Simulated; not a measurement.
# Hf3Te2: relaxation and set-up runs, part 3 of 4

The task: find the equilibrium structure of Hf3Te2, then run the references that a scan would need.

DFT LDA, scalar-relativistic, plane waves, PAW.

## Step 4: Relaxation repeated from the new cell

input.yaml reads:

```yaml
crystal:
  lattice:
    - [-1.8170189603, 1.8170189603, 8.7728669698]
    - [1.8170189603, -1.8170189603, 8.7728669698]
    - [1.8170189603, 1.8170189603, -8.7728669698]
  atoms:
    - { symbol: Hf, position: [0.9042901873, 0.9042901873, 0.0] }
    - { symbol: Hf, position: [0.0957098127, 0.0957098127, 0.0] }
    - { symbol: Hf, position: [0.5, 0.5, 0.0] }
    - { symbol: Te, position: [0.3303430059, 0.3303430059, 0.0] }
    - { symbol: Te, position: [0.6696569941, 0.6696569941, 0.0] }
basis:
  ecutwfc: 420
kpoints:
  mp_grid: { grid: [14, 14, 14] }
hamiltonian:
  xc: lda
  pseudopotentials: { kind: paw, paw: { folder: soft_1 } }
scf:
  occupations: { method: gaussian, width: 0.1 }
output:
  forces: true
  stress: true
  eigenvalues: true
  write_density: true
  write_potential: true
  elf: true
  volumetric_format: npy
relax:
  adjacent_minimum: "off"
  f_tol: 0.005
  max_steps: 80
  cell: { stress_tol: 0.05 }
```

Started as:

```
> dft run input.yaml --threads 4 --pin off --max-ram 8192MiB --backend cpu --events-out ev --progress --plain --runs-dir out
```

The log of the run:

```text
Warning: <dir> the record states the generating functional pbe (its physics header spells it `PBE`), which answers neither for hamiltonian.xc's functional nor for the lda family's — results may be inconsistent (PPs are generated against a specific XC)
Warning: <dir> the record states the generating functional pbe (its physics header spells it `PBE`), which answers neither for hamiltonian.xc's functional nor for the lda family's — results may be inconsistent (PPs are generated against a specific XC)
Warning: RAYON_NUM_THREADS=4 ignored (pool sized by the plan → 4); use --threads N
basis.fft_grid_basis auto: the FFT boxes are laid along the combinations [[1, -1, 0], [0, 1, 0], [1, 0, 1]] of the cell's own vectors, 5.139, 9.141 and 3.634 Å long. The dense box has 36×64×25 points. Along the cell's own vectors, as sized, it would have 64×64×64, 4.55 times as many. Of the 16 symmetry operations that the crystal satisfies within crystal.symmetry.tolerance (time reversal apart; of a slab, those that keep its plane) the dense box along the cell's own vectors carries 16, and the one as laid loses 14 of those. basis.fft_grid_basis: typed keeps the cell's own vectors: state it where this run's energies or levels are differenced outside the engine with another run's, or held beside a run that keeps those vectors. Those combinations have planes normal to reciprocal vector 3, as the cell's own vectors have. Each planar average written beside output.write_density, output.write_potential has a row for each plane of the box: 25. The volumetric files lie along those combinations, not along the cell's own vectors: a cube or XSF file states them, and fields.json those of NumPy files.
Engine: dft, aarch64-unknown-linux-gnu
Pseudopotentials: kind: paw
Pseudopotential: Hf, paw, valence charge 26, recommended cutoff 420 eV (normal), <dir>
Pseudopotential: Te, paw, valence charge 16, recommended cutoff 420 eV (normal), <dir>
Functional definition: SPW92
  exchange = slater_x
  correlation = pw_c
Crystal: 5 atoms, lattice volume = 115.857 Å³
Basis set: ecut = 420 eV, 2249 PW (Γ), FFT grids on a1−a2, a2, a1+a3
Bands: 66, of which v1, the nominal top of the filled ones, is band 55 counted from 1 (54 counted from 0)
Symmetry: 16 space group operations
Space group: I4/mmm (ITA 139), of the structure as read, at distance tolerance 4.9e-5 Å
k-points: 244 of 2744
Non-local potential: Hf, projectors of the file, l = 0: 3, l = 1: 2, l = 2: 2, l = 3: 3
Non-local potential: Te, projectors of the file, l = 0: 2, l = 1: 2, l = 2: 2, l = 3: 1
PAW form: soft (Blöchl's): semilocal exchange-correlation on the pseudo side does not see the compensation charge
PAW frozen core: Hf, regenerated for the run's functional, and the local potential with it (the file was generated under x = pbe(κ = 0.804, μ = 0.2195149727645171), c = pbe(β = 0.06672455060314922))
PAW frozen core: Te, regenerated for the run's functional, and the local potential with it (the file was generated under x = pbe(κ = 0.804, μ = 0.2195149727645171), c = pbe(β = 0.06672455060314922))
PAW one-centre angular grid: Hf, 590 points (default); XC on 64 Gauss nodes
PAW one-centre angular grid: Te, 590 points (default); XC on 64 Gauss nodes
Initial density: superposition of atomic densities (chi_scale 0.1, normalization cell, long waves kept (reshape's long-wave potential 0.92 eV rms))
Initial wavefunctions: pseudopotential atomic-orbital guess
Functional: x = slater, c = lda
SCF iter   1: F=—  HF=-60121.663824 eV  |F-HF|=—  |Δ(HF+E_count)|=         —  Δρ=1.49e-1  dr2=3.02e2  ethr=3.10e-3  ⟨swp⟩=6.3  Hψ=54326  notcnv=0  defer=6
preconditioner: auto → Kerker (q_TF=auto, 2.705 Å⁻¹)  [metal: Δε(μ)=0.012 eV  Ē_g=20.979 eV  σ=0.100 eV  W_gap=0.07  n_scr=42 (ndim 8)  ℏωp=35.2 eV  f_vac=0.000  D(μ)=1.68/eV (n_scr^D=4)]
SCF iter   2: F=—  HF=-60105.752570 eV  |F-HF|=—  |Δ(HF+E_count)|=    1.59e1  Δρ=9.73e-2  dr2=1.52e2  ethr=3.10e-3  ⟨swp⟩=3.2  Hψ=34418  notcnv=0  defer=717
SCF iter   3: F=—  HF=-60092.789062 eV  |F-HF|=—  |Δ(HF+E_count)|=    1.30e1  Δρ=3.50e-2  dr2=6.47e0  ethr=3.10e-3  ⟨swp⟩=4.3  Hψ=47738  notcnv=0  defer=835
SCF iter   4: F=—  HF=-60090.706499 eV  |F-HF|=—  |Δ(HF+E_count)|=    2.08e0  Δρ=2.69e-2  dr2=1.87e0  ethr=3.10e-3  ⟨swp⟩=3.6  Hψ=40162  notcnv=0  defer=824
SCF iter   5: F=—  HF=-60090.293794 eV  |F-HF|=—  |Δ(HF+E_count)|=   4.13e-1  Δρ=8.76e-3  dr2=3.04e-1  ethr=1.70e-3  ⟨swp⟩=3.3  Hψ=24705  notcnv=0  defer=826
SCF iter   6: F=—  HF=-60090.230872 eV  |F-HF|=—  |Δ(HF+E_count)|=   6.29e-2  Δρ=4.04e-3  dr2=5.03e-2  ethr=2.76e-4  ⟨swp⟩=2.9  Hψ=25825  notcnv=0  defer=780
SCF iter   7: F=—  HF=-60090.229704 eV  |F-HF|=—  |Δ(HF+E_count)|=   1.17e-3  Δρ=2.44e-3  dr2=8.79e-3  ethr=4.57e-5  ⟨swp⟩=2.2  Hψ=29996  notcnv=0  defer=779
SCF iter   8: F=—  HF=-60090.219574 eV  |F-HF|=—  |Δ(HF+E_count)|=   1.01e-2  Δρ=1.12e-3  dr2=2.08e-3  ethr=7.99e-6  ⟨swp⟩=2.4  Hψ=29282  notcnv=0  defer=773
SCF iter   9: F=—  HF=-60090.219144 eV  |F-HF|=—  |Δ(HF+E_count)|=   4.30e-4  Δρ=3.44e-4  dr2=2.06e-4  ethr=1.89e-6  ⟨swp⟩=2.0  Hψ=28285  notcnv=0  defer=772
SCF iter  10: F=—  HF=-60090.219131 eV  |F-HF|=—  |Δ(HF+E_count)|=   1.29e-5  Δρ=1.05e-4  dr2=2.31e-5  ethr=1.87e-7  ⟨swp⟩=2.0  Hψ=19688  notcnv=0  defer=772
SCF iter  11: F=—  HF=-60090.219111 eV  |F-HF|=—  |Δ(HF+E_count)|=   2.00e-5  Δρ=4.38e-5  dr2=1.59e-6  ethr=2.10e-8  ⟨swp⟩=2.0  Hψ=28929  notcnv=0  defer=772
SCF iter  12: F=—  HF=-60090.219111 eV  |F-HF|=—  |Δ(HF+E_count)|=   2.31e-7  Δρ=1.01e-5  dr2=1.05e-7  ethr=1.44e-9  ⟨swp⟩=2.0  Hψ=28315  notcnv=0  defer=772
SCF iter  13: F=-60090.219110 eV  HF=-60090.219111 eV  |F-HF|=1.41e-8  |Δ(HF+E_count)|=   4.16e-8  Δρ=4.77e-6  dr2=2.10e-8  ethr=9.09e-11  ⟨swp⟩=18.2  Hψ=153525  notcnv=0
SCF 1 converged in 13 iterations: F = -60090.219110 eV  dr2 = 2.10e-8
relax step   1: F+E_penalty+E_count = -60090.21911050 eV  Δ(F+E_penalty+E_count) = +0.000e0 eV  max|allowed force component| = 1.220e-3 eV/Å  Δτ_max = 0.0000 Å  P = -0.009 GPa  Ω = 115.857 Å³  (13 SCF iters, dr2 threshold 1.00e-7 eV, accepted)
Initial density: handed on by an earlier stage of this run
Initial wavefunctions: pseudopotential atomic-orbital guess (no wavefunctions were taken with the density)
iter 1 solved again at ethr=1.66e-7 eV; its pass at ethr=3.10e-3 eV (dr2=1.83e-4 eV) is discarded
SCF iter   1: F=—  HF=-60090.219111 eV  |F-HF|=—  |Δ(HF+E_count)|=         —  Δρ=4.99e-6  dr2=2.18e-8  ethr=1.66e-7  ⟨swp⟩=3.8  Hψ=103090  notcnv=0
eigensolver tolerance schedule: the retry pair's looser diagonalisation over-reported the residual by 8366.95 of it (diagonalisation noise at 0.81 of the residual, at the tolerance the schedule requests for it); recorded, not acted on — ethr = c·dr2/N_el stays at c = 1.0e-1
preconditioner: auto → Kerker (q_TF=auto, 2.705 Å⁻¹)  [metal: Δε(μ)=0.002 eV  Ē_g=16.562 eV  σ=0.100 eV  W_gap=0.01  n_scr=42 (ndim 8)  ℏωp=31.6 eV  f_vac=0.005  D(μ)=2.94/eV (n_scr^D=20)]
SCF iter   2: F=—  HF=-60090.219111 eV  |F-HF|=—  |Δ(HF+E_count)|=   9.59e-7  Δρ=2.68e-6  dr2=7.59e-9  ethr=1.98e-11  ⟨swp⟩=3.8  Hψ=44691  notcnv=0
SCF iter   3: F=—  HF=-60090.219111 eV  |F-HF|=—  |Δ(HF+E_count)|=  2.18e-10  Δρ=1.31e-6  dr2=2.21e-9  ethr=6.90e-12  ⟨swp⟩=2.0  Hψ=29533  notcnv=0
SCF iter   4: F=—  HF=-60090.219111 eV  |F-HF|=—  |Δ(HF+E_count)|=   1.99e-9  Δρ=7.22e-7  dr2=1.17e-9  ethr=2.01e-12  ⟨swp⟩=2.0  Hψ=29525  notcnv=0
SCF iter   5: F=—  HF=-60090.219111 eV  |F-HF|=—  |Δ(HF+E_count)|=  1.02e-10  Δρ=2.51e-7  dr2=1.25e-10  ethr=1.06e-12  ⟨swp⟩=2.0  Hψ=23928  notcnv=0
SCF iter   6: F=-60090.219111 eV  HF=-60090.219111 eV  |F-HF|=2.18e-11  |Δ(HF+E_count)|=  5.09e-11  Δρ=9.25e-8  dr2=9.55e-12  ethr=1.00e-12  ⟨swp⟩=7.2  Hψ=89378  notcnv=0
SCF 2 converged in 6 iterations: F = -60090.219111 eV  dr2 = 9.55e-12
relax step   2: F+E_penalty+E_count = -60090.21911050 eV  Δ(F+E_penalty+E_count) = -7.974e-9 eV  max|allowed force component| = 1.185e-3 eV/Å  Δτ_max = 0.0000 Å  P = -0.009 GPa  Ω = 115.857 Å³  stress off target by 1.72e-2 GPa  SCF on the basis re-selected at this cell (its energy is not comparable with the rows above)  (6 SCF iters)
basis re-selected at this cell: Δ(F+E_penalty+E_count) = -7.974e-9 eV, ΔP = -0.000 GPa vs the last step (what re-selecting the basis moved, of the pressure what is left beyond the Pulay correction that the steps carried, after the strain that the cell walked since its last selection, with what the two solves' SCF thresholds leave and, on support functions, any second-order correction that the steps lacked; it is no measure of the basis error at this ecutwfc). This SCF's stress stands 1.72e-2 GPa from its target on what of the cell is left free (relax.cell.stress_tol is 5.00e-2 GPa) and its largest allowed force component is 1.19e-3 eV/Å (relax.f_tol is 5.00e-3 eV/Å): within both
SCF converged after 6 iterations
Free energy (F): -60090.219111 eV
Harris-Foulkes:  -60090.219111 eV  (|F-HF|=2.18e-11)
Internal energy: -60090.204403 eV  (E = F + TS)
E sigma→0 (E₀):  -60090.211757 eV
Entropy (-TS):   -0.014707 eV (-2.941 meV/atom)
Fermi energy:    15.866582 eV
--- Per-component energies (eV) ---
  E_band       = -504.283267
  E_kinetic    = 1583.123334
  E_local      = -26023.682825  (includes V_loc(G=0)·N_el)
  E_nonlocal   = 362.025186
  E_hartree    = 12774.444187
  E_xc         = -1040.365030
  E_vxc        = -974.495508  (∫ρ·V_xc dr)
  E_paw        = -31402.873078  (= ΣΔE_a)
  E_vpaw       = -1000.142497  (= ΣTr[D̂ρ^β])
  E_aug_tail   = 0.000481  (compensation charges beyond the density's cutoff)
  E_ewald      = -16351.605206
  E_core_change = 8.728548  (= ΣΔE_core)
  E_smearing   = -0.014707  (= −TS)
  E_closure    = 0.000000  (closes the sum)
  Σ components = -60090.219111   (vs F -60090.219111, Δ=0.00e0)
--- Forces (eV/Å), atoms counted from 1 ---
  atom   1  Hf    -0.00000000    -0.00000000     0.00075580
  atom   2  Hf    -0.00000000    -0.00000000    -0.00075580
  atom   3  Hf    -0.00000000    -0.00000000     0.00000000
  atom   4  Te    -0.00000000     0.00000000    -0.00118537
  atom   5  Te     0.00000000    -0.00000000     0.00118537
  max |Σ_I F_I| component: 1.73e-18 eV/Å
--- Stress (GPa, compression-positive) ---
       -0.004588      -0.000000       0.000000
       -0.000000      -0.004588      -0.000000
        0.000000       0.000000      -0.017209
  P = ⅓ Tr σ = -0.0088 GPa (-0.088 kbar)
--- Band table (eV; the first three rows and the last of 244) ---
  k-point 0: bands = ["-46.0217", "-46.0140", "-45.4768", "-21.0958", "-21.0933", "-21.0865", "-21.0860", "-21.0860", "-21.0850", "-21.0817", "-21.0817", "-21.0802", "-21.0788", "-14.7297", "-14.7226", "-14.7226", "-14.6855", "-14.6453", "-14.6453", "-14.2464", "-13.9512", "-13.9512", "2.5993", "3.4334", "3.9802", "3.9802", "3.9839", "3.9839", "3.9858", "3.9867", "3.9872", "3.9910", "3.9946", "3.9962", "3.9962", "4.0011", "4.0011", "4.0384", "4.4947", "4.5117", "4.5117", "4.5292", "4.5367", "4.5581", "4.5581", "9.3611", "12.3043", "12.5596", "13.5218", "14.0696", "14.0696", "14.6670", "14.6670", "14.7948", "17.0225", "17.1518", "17.1518", "17.6288", "17.8854", "18.0851", "18.2178", "18.5606", "18.5606", "19.5716", "20.2403", "21.1075"]
  k-point 1: bands = ["-46.0211", "-46.0137", "-45.4769", "-21.0954", "-21.0929", "-21.0874", "-21.0863", "-21.0858", "-21.0855", "-21.0819", "-21.0815", "-21.0791", "-21.0777", "-14.7532", "-14.7303", "-14.7069", "-14.6986", "-14.6505", "-14.6409", "-14.2324", "-13.9626", "-13.9536", "2.6941", "3.5039", "3.9798", "3.9805", "3.9840", "3.9843", "3.9851", "3.9865", "3.9880", "3.9916", "3.9952", "3.9958", "3.9967", "4.0004", "4.0006", "4.0440", "4.4963", "4.5109", "4.5113", "4.5300", "4.5365", "4.5580", "4.5581", "9.4948", "12.2816", "12.4667", "13.4554", "13.5050", "13.8949", "14.4985", "14.5610", "15.2642", "16.7684", "17.1901", "17.2063", "17.3838", "17.7014", "18.2841", "18.3026", "18.7377", "18.7850", "19.4404", "20.0553", "21.1802"]
  k-point 2: bands = ["-46.0194", "-46.0128", "-45.4769", "-21.0940", "-21.0918", "-21.0893", "-21.0876", "-21.0871", "-21.0846", "-21.0826", "-21.0817", "-21.0759", "-21.0746", "-14.7683", "-14.7518", "-14.7510", "-14.6869", "-14.6652", "-14.6307", "-14.2068", "-13.9879", "-13.9603", "2.9601", "3.6834", "3.9789", "3.9814", "3.9835", "3.9842", "3.9856", "3.9866", "3.9900", "3.9932", "3.9949", "3.9969", "3.9987", "3.9991", "3.9996", "4.0726", "4.5021", "4.5089", "4.5104", "4.5321", "4.5366", "4.5578", "4.5582", "9.8792", "12.1171", "12.1616", "12.7370", "13.1685", "13.6653", "14.1423", "14.5061", "15.5822", "16.2836", "16.3048", "17.5379", "17.5379", "17.8194", "18.4222", "18.6556", "19.1554", "19.2491", "19.3420", "20.0693", "20.9701"]
  k-point 243: bands = ["-46.0217", "-46.0140", "-45.4768", "-21.0946", "-21.0946", "-21.0865", "-21.0861", "-21.0861", "-21.0850", "-21.0816", "-21.0816", "-21.0802", "-21.0788", "-14.7289", "-14.7227", "-14.7227", "-14.6862", "-14.6452", "-14.6452", "-14.2465", "-13.9512", "-13.9512", "2.7331", "3.2540", "3.9802", "3.9802", "3.9839", "3.9839", "3.9858", "3.9867", "3.9909", "3.9947", "3.9961", "3.9961", "4.0012", "4.0012", "4.0018", "4.0090", "4.4903", "4.5117", "4.5117", "4.5292", "4.5367", "4.5581", "4.5581", "10.3305", "10.6953", "13.0845", "13.5069", "14.0350", "14.0350", "14.7220", "14.7220", "14.8410", "17.0237", "17.1484", "17.1484", "17.5628", "17.9529", "18.2142", "18.4295", "18.4536", "18.4536", "19.2525", "19.9572", "21.1132"]
--- Relaxed structure (1 steps of the walk, 1 accepted, 1 SCFs on fresh bases) ---
  F+E_penalty+E_count = -60090.21911050 eV   max|allowed force component| = 1.185e-3 eV/Å   (the final SCF, on the basis selected at the relaxed cell)
  cell:  # Å, volume = 115.8565 Å³
    - [-1.8170189603, 1.8170189603, 8.7728669698]
    - [1.8170189603, -1.8170189603, 8.7728669698]
    - [1.8170189603, 1.8170189603, -8.7728669698]
  atoms:
    - { symbol: Hf, position: [0.9042901873, 0.9042901873, 0.0] }
    - { symbol: Hf, position: [0.0957098127, 0.0957098127, 0.0] }
    - { symbol: Hf, position: [0.5, 0.5, 0.0] }
    - { symbol: Te, position: [0.33034300589999993, 0.33034300589999993, 0.0] }
    - { symbol: Te, position: [0.6696569941, 0.6696569941, 0.0] }
```

Wall time 3.1 min (4 threads of Arm Neoverse N1, shared host); peak memory 1.4 GiB.

Relaxation path:

| step | E - E(step 1) (eV/cell) | largest force component (eV/Å) | pressure (GPa) | volume (Å³) |
| --- | --- | --- | --- | --- |
| 1 | 0.0000 | 0.0012 | -0.01 | 115.86 |
| 2 | 0.0000 | 0.0012 | -0.01 | 115.86 |

Step 1 is the start. Step 2 repeats the geometry before it on a plane-wave basis chosen anew for that cell, so its energy need not be comparable with the rows above.

Lengths and angles in the start's conventional setting:

|  | before | after | change |
| --- | --- | --- | --- |
| a (Å) | 3.634 | 3.634 | 0.0 % |
| b (Å) | 3.634 | 3.634 | 0.0 % |
| c (Å) | 17.546 | 17.546 | 0.0 % |
| volume (Å³/atom) | 23.17 | 23.17 | 0.0 % |
| shortest distance (Å) | 2.879 | 2.879 | 0.0 % |
| space group (0.01 Å) | I4/mmm | I4/mmm | same |

The run keeps the 16 symmetry operations of the start, so it could not have lowered the symmetry.

Axes a, b and c in the maps are those of this run's conventional cell (a, b, c = 3.634, 3.634, 17.546 Å).

Density in a lattice plane of the grid's cell (edges 3.63 and 17.55 Å, at 0.000 of the third edge), which holds Hf and Te.

Values in e/Å³, 12 rows by 6 columns:
```
42.11  4.59  0.25  0.16  0.25  4.57
 0.17  0.14  0.13  0.14  0.13  0.13
 0.19  0.13  0.06  0.04  0.06  0.13
18.85  3.62  0.36  0.14  0.36  3.62
 0.27  0.23  0.18  0.16  0.18  0.23
59.62  6.02  0.25  0.16  0.25  6.02
 0.27  0.23  0.18  0.16  0.18  0.23
18.85  3.62  0.36  0.14  0.36  3.62
 0.19  0.13  0.06  0.04  0.06  0.13
 0.17  0.13  0.13  0.14  0.13  0.14
42.11  4.57  0.25  0.16  0.25  4.59
 0.20  0.19  0.17  0.16  0.17  0.19
```
Columns run along the first of these edges and rows up along the second, over one cell in 6 and 12 even steps from the bottom left corner. Atoms in the plane (fractional): Hf at (0.00, 0.90), Hf at (0.00, 0.10), Hf at (0.00, 0.50), Te at (0.00, 0.33), Te at (0.00, 0.67).

ELF in the same plane.

Ten even steps from ' ' (0.03) to '@' (0.85):
```
++--==##==--
@@@@..--..@@
==....::....
    ......  
##++      ++
..++**..**++
  --**::**--
****++--++**
==::==##==::
@@%%..++..%%
==::==##==::
****++--++**
  --**::**--
..++**..**++
##++      ++
    ......  
==....::....
@@@@..--..@@
++--==##==--
++****++****
```
Columns run along the first of these edges and rows up along the second, over one cell in 6 and 20 even steps from the bottom left corner. Atoms in the plane (fractional): Hf at (0.00, 0.90), Hf at (0.00, 0.10), Hf at (0.00, 0.50), Te at (0.00, 0.33), Te at (0.00, 0.67).

Both are smooth fields of the valence electrons: close to the nuclei they are not physical.

Maxima of ELF outside the ion cores: 0.70 beside Te, off the lines to its neighbours, 1.3 Å from Te; 0.69 between the atoms, 1.9 Å from Hf.

## Step 5: The zero of the map

input.yaml: that of step 4 with these lines changed.

```diff
@@ -14,3 +14,3 @@
 kpoints:
-  mp_grid: { grid: [14, 14, 14] }
+  mp_grid: { grid: [16, 16, 16] }
 hamiltonian:
@@ -19,3 +19,3 @@
 scf:
-  occupations: { method: gaussian, width: 0.1 }
+  occupations: { method: gaussian, width: 0.15 }
 output:
@@ -24,10 +24 @@
   eigenvalues: true
-  write_density: true
-  write_potential: true
-  elf: true
-  volumetric_format: npy
-relax:
-  adjacent_minimum: "off"
-  f_tol: 0.005
-  max_steps: 80
-  cell: { stress_tol: 0.05 }
```

Started as:

```
> dft run input.yaml --threads 4 --pin off --max-ram 8192MiB --backend cpu --events-out ev --progress --plain --runs-dir out
```

The log of the run (excerpt; [...] marks lines left out):

```text
Warning: <dir> the record states the generating functional pbe (its physics header spells it `PBE`), which answers neither for hamiltonian.xc's functional nor for the lda family's — results may be inconsistent (PPs are generated against a specific XC)
[...]
Warning: RAYON_NUM_THREADS=4 ignored (pool sized by the plan → 4); use --threads N
[...]
Pseudopotentials: kind: paw
Pseudopotential: Hf, paw, valence charge 26, recommended cutoff 420 eV (normal), <dir>
Pseudopotential: Te, paw, valence charge 16, recommended cutoff 420 eV (normal), <dir>
Functional definition: SPW92
[...]
Entropy (-TS):   -0.026744 eV (-5.349 meV/atom)
Fermi energy:    15.876709 eV
[...]
--- Forces (eV/Å), atoms counted from 1 ---
  atom   1  Hf     0.00000000     0.00000000     0.00669315
  atom   2  Hf     0.00000000     0.00000000    -0.00669315
  atom   3  Hf     0.00000000     0.00000000     0.00000000
  atom   4  Te     0.00000000    -0.00000000    -0.00518284
  atom   5  Te     0.00000000    -0.00000000     0.00518284
[...]
--- Stress (GPa, compression-positive) ---
       -0.015787       0.000000       0.000000
        0.000000      -0.015787       0.000000
        0.000000       0.000000      -0.003949
  P = ⅓ Tr σ = -0.0118 GPa (-0.118 kbar)
--- Band table (eV; the first three rows and the last of 349) ---
[...]
```

It took 1.8 min on 4 threads of Arm Neoverse N1, shared host; peak memory 1.7 GiB.

[end of part 3 of 4]
